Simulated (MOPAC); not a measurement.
**PM7-HH run of HOI (SMILES OI)**

Aim: the adiabatic ionisation energy of HOI at PM7-HH, from 2 runs. 

Program for the calculation: MOPAC 23.2.5.

4 further runs of the same task are left out: 4 set aside as unsound or not needed.

**The experiment to reproduce.**

Active Thermochemical Tables quotes, for the gas at 298.15 K: heat of formation -14.7 kcal/mol.

The results are compared with them further down.

### 1 The molecule

HOI: 3 atoms, total charge 0, spin state singlet. SMILES: `OI`. All atoms were displaced at random from a relaxed shape. The run starts from this shape.

Bond lengths: O1–I2 1.958 Å, O1–H3 0.963 Å. Angles: I2–O1–H3 105.9°.

### 2 A geometry optimisation at PM7-HH

mol.mop

```
PM7-HH GNORM=0.01 DISP CYCLES=300 PRECISE MULLIK AUX(PRECISION=9) THREADS=1
job HIO

O -0.362491 1 -0.466966 1 -0.254428 1
I 1.244237 1 0.132245 1 0.691391 1
H -0.871465 1 0.329277 1 -0.440110 1
```

Launch:

```sh
$ mopac mol.mop
```

mol.out:

```text
MOPAC v23.2.5
PM7-HH CALCULATION RESULTS
[...]
 *  GNORM      - EXIT WHEN GRADIENT NORM DROPS BELOW 0.010
[...]
           Empirical Formula: H O I  =     3 atoms
      MOLECULAR POINT GROUP   :   Cs
[...]
 CYCLE:     1 TIME:   0.000 TIME LEFT:  2.00D  GRAD.:    42.151 HEAT: -4.093828
[...]
 CYCLE:     6 TIME:   0.000 TIME LEFT:  2.00D  GRAD.:     0.010 HEAT: -5.152630
[...]
     SCF FIELD WAS ACHIEVED
[...]
                              SUM =         -5.15263 KCAL/MOL = FINAL HEAT OF FORMATION
          TOTAL ENERGY            =       -531.01678 EV
          ELECTRONIC ENERGY       =       -885.58561 EV
          CORE-CORE REPULSION     =        354.56883 EV
          COSMO AREA              =         81.66 SQUARE ANGSTROMS
          COSMO VOLUME            =         65.75 CUBIC ANGSTROMS
          GRADIENT NORM           =          0.00964          =       0.00556 PER ATOM
          IONIZATION POTENTIAL    =          8.922924 EV
          HOMO LUMO ENERGIES (EV) =         -8.923 -0.802
          NO. OF FILLED LEVELS    =          7
          MOLECULAR WEIGHT        =        143.9118         POINT GROUP:  Cs
[...]
                             CARTESIAN COORDINATES
   1    O       -0.391313752    -0.471799478    -0.270711340
   2    I        1.259887366     0.135073662     0.700256222
   3    H       -0.932240901     0.316794347    -0.474709867
           Empirical Formula: H O I  =     3 atoms
      MOLECULAR POINT GROUP   :   Cs
[...]
              NET ATOMIC CHARGES AND DIPOLE CONTRIBUTIONS
  ATOM NO.   TYPE          CHARGE      No. of ELECS.   s-Pop       p-Pop       d-Pop
    1          O          -0.565552        6.5656     1.90216     4.66339
    2          I           0.263026        6.7370     1.96196     4.76742     0.00759
    3          H           0.302526        0.6975     0.69747
 DIPOLE           X         Y         Z       TOTAL
 POINT-CHG.     1.300     1.913     0.930     2.493
 HYBRID        -0.648    -0.013    -0.355     0.739
 SUM            0.652     1.900     0.575     2.090
[...]
 * JOB ENDED NORMALLY *
[...]
```

Run time: 0.04 s. Hardware: 1 thread of Arm Neoverse V1, shared host.

Steps, from the record of the run:

```
step  energy from the first frame kept (eV)  largest force (eV/Å)
   0                                 0.0000                1.4144
   1                                -0.0334                0.3633
   2                                -0.0391                0.3037
   3                                -0.0458                0.0663
   4                                -0.0459                0.0045
   5                                -0.0459                0.0003
```

After the run. Bond lengths: O1–I2 2.009 Å, O1–H3 0.978 Å. Angles: I2–O1–H3 108.2°.

### 3 The doublet cation: a geometry optimisation at PM7-HH

input.mop

```
DISP CYCLES=300 GNORM=0.05 CHARGE=1 PM7-HH THREADS=1 AUX(PRECISION=6)
PM7-HH optimise

O -0.391314 1 -0.471799 1 -0.270711 1
I 1.259887 1 0.135074 1 0.700256 1
H -0.932241 1 0.316794 1 -0.474710 1
```

Launch:

```sh
$ mopac input.mop
```

input.out:

```text
MOPAC v23.2.5
PM7-HH CALCULATION RESULTS
[...]
 *  GNORM      - EXIT WHEN GRADIENT NORM DROPS BELOW 0.050
[...]
           Empirical Formula: H O I  =     3 atoms
      MOLECULAR POINT GROUP   :   Cs
[...]
 CYCLE:     1 TIME:   0.008 TIME LEFT:  2.00D  GRAD.:    57.299 HEAT:  198.3297
[...]
 CYCLE:     6 TIME:   0.000 TIME LEFT:  2.00D  GRAD.:     0.032 HEAT:  196.2380
[...]
     SCF FIELD WAS ACHIEVED
[...]
                              SUM =        196.23802 KCAL/MOL = FINAL HEAT OF FORMATION
          TOTAL ENERGY            =       -522.28366 EV
          ELECTRONIC ENERGY       =       -883.35973 EV
          CORE-CORE REPULSION     =        361.07607 EV
          COSMO AREA              =         81.06 SQUARE ANGSTROMS
          COSMO VOLUME            =         65.05 CUBIC ANGSTROMS
          GRADIENT NORM           =          0.03195          =       0.01845 PER ATOM
          IONIZATION POTENTIAL    =         14.476362 EV
          ALPHA SOMO LUMO (EV)    =        -14.476 -6.344
          BETA  SOMO LUMO (EV)    =        -14.555 -8.516
          NO. OF ALPHA ELECTRONS  =          7
          NO. OF BETA  ELECTRONS  =          6
          MOLECULAR WEIGHT        =        143.9118         POINT GROUP:  Cs
[...]
                             CARTESIAN COORDINATES
   1    O       -0.343203581    -0.441196729    -0.240927500
   2    I        1.246670266     0.127210877     0.692136811
   3    H       -0.975619047     0.283099618    -0.502268921
           Empirical Formula: H O I  =     3 atoms
      MOLECULAR POINT GROUP   :   Cs
[...]
              NET ATOMIC CHARGES AND DIPOLE CONTRIBUTIONS
  ATOM NO.   TYPE          CHARGE      No. of ELECS.   s-Pop       p-Pop       d-Pop
    1          O          -0.594292        6.5943     1.88996     4.70433
    2          I           1.223334        5.7767     1.95802     3.80787     0.01077
    3          H           0.370958        0.6290     0.62904
 DIPOLE           X         Y         Z       TOTAL
 POINT-CHG.     1.502     2.199     1.074     2.871
 HYBRID        -0.648    -0.012    -0.355     0.739
 SUM            0.854     2.187     0.719     2.455
[...]
                    (S**2)  =    0.753652
[...]
 * JOB ENDED NORMALLY *
[...]
```

Wall time 0.04 s (1 thread of Arm Neoverse V1, shared host).

The path in brief:

```
step  energy from the first frame kept (eV)  largest force (eV/Å)
   0                                 0.0000                1.9471
   1                                -0.0793                0.5521
   2                                -0.0860                0.2848
   3                                -0.0885                0.2074
   4                                -0.0907                0.0109
   5                                -0.0907                0.0010
```

After the run. Bond lengths: O1–I2 1.929 Å, O1–H3 0.996 Å. Angles: I2–O1–H3 115.8°.

### 4 Summary of results

Level: PM7-HH.

| quantity | value |
| --- | --- |
| run 1, PM7-HH: total energy at the end | -19.51451 Eh |
| run 1, PM7-HH: dipole moment | 2.09 D |
| run 1, PM7-HH: HOMO energy | -8.92 eV |
| run 1, PM7-HH: LUMO energy | -0.80 eV |
| run 1, PM7-HH: HOMO–LUMO gap | 8.12 eV |
| run 1, PM7-HH: dispersion energy | -0.06 kJ/mol |
| run 1, PM7-HH: heat of formation | -5.2 kcal/mol |
| doublet cation: total energy at the end | -19.19357 Eh |
| doublet cation: HOMO energy (over α and β) | -14.48 eV |
| doublet cation: LUMO energy (over α and β) | -8.52 eV |
| doublet cation: dispersion energy | -0.06 kJ/mol |
| doublet cation: heat of formation | 196.2 kcal/mol |
| doublet cation: ⟨S²⟩ | 0.754 |
| adiabatic ionisation energy (to the doublet cation, no zero-point term) | 8.733 eV |

**Reading.** The adiabatic ionisation energy (to the doublet cation, no zero-point term) is 8.73 eV (201 kcal/mol). The optimisation (run 1, PM7-HH) took 5 steps and changed the energy by -0.046 eV. The measured heat of formation at 298 K is -14.7 kcal/mol (Active Thermochemical Tables); the method is off by +9.5 kcal/mol. The optimisation (doublet cation) took 5 steps and changed the energy by -0.091 eV.
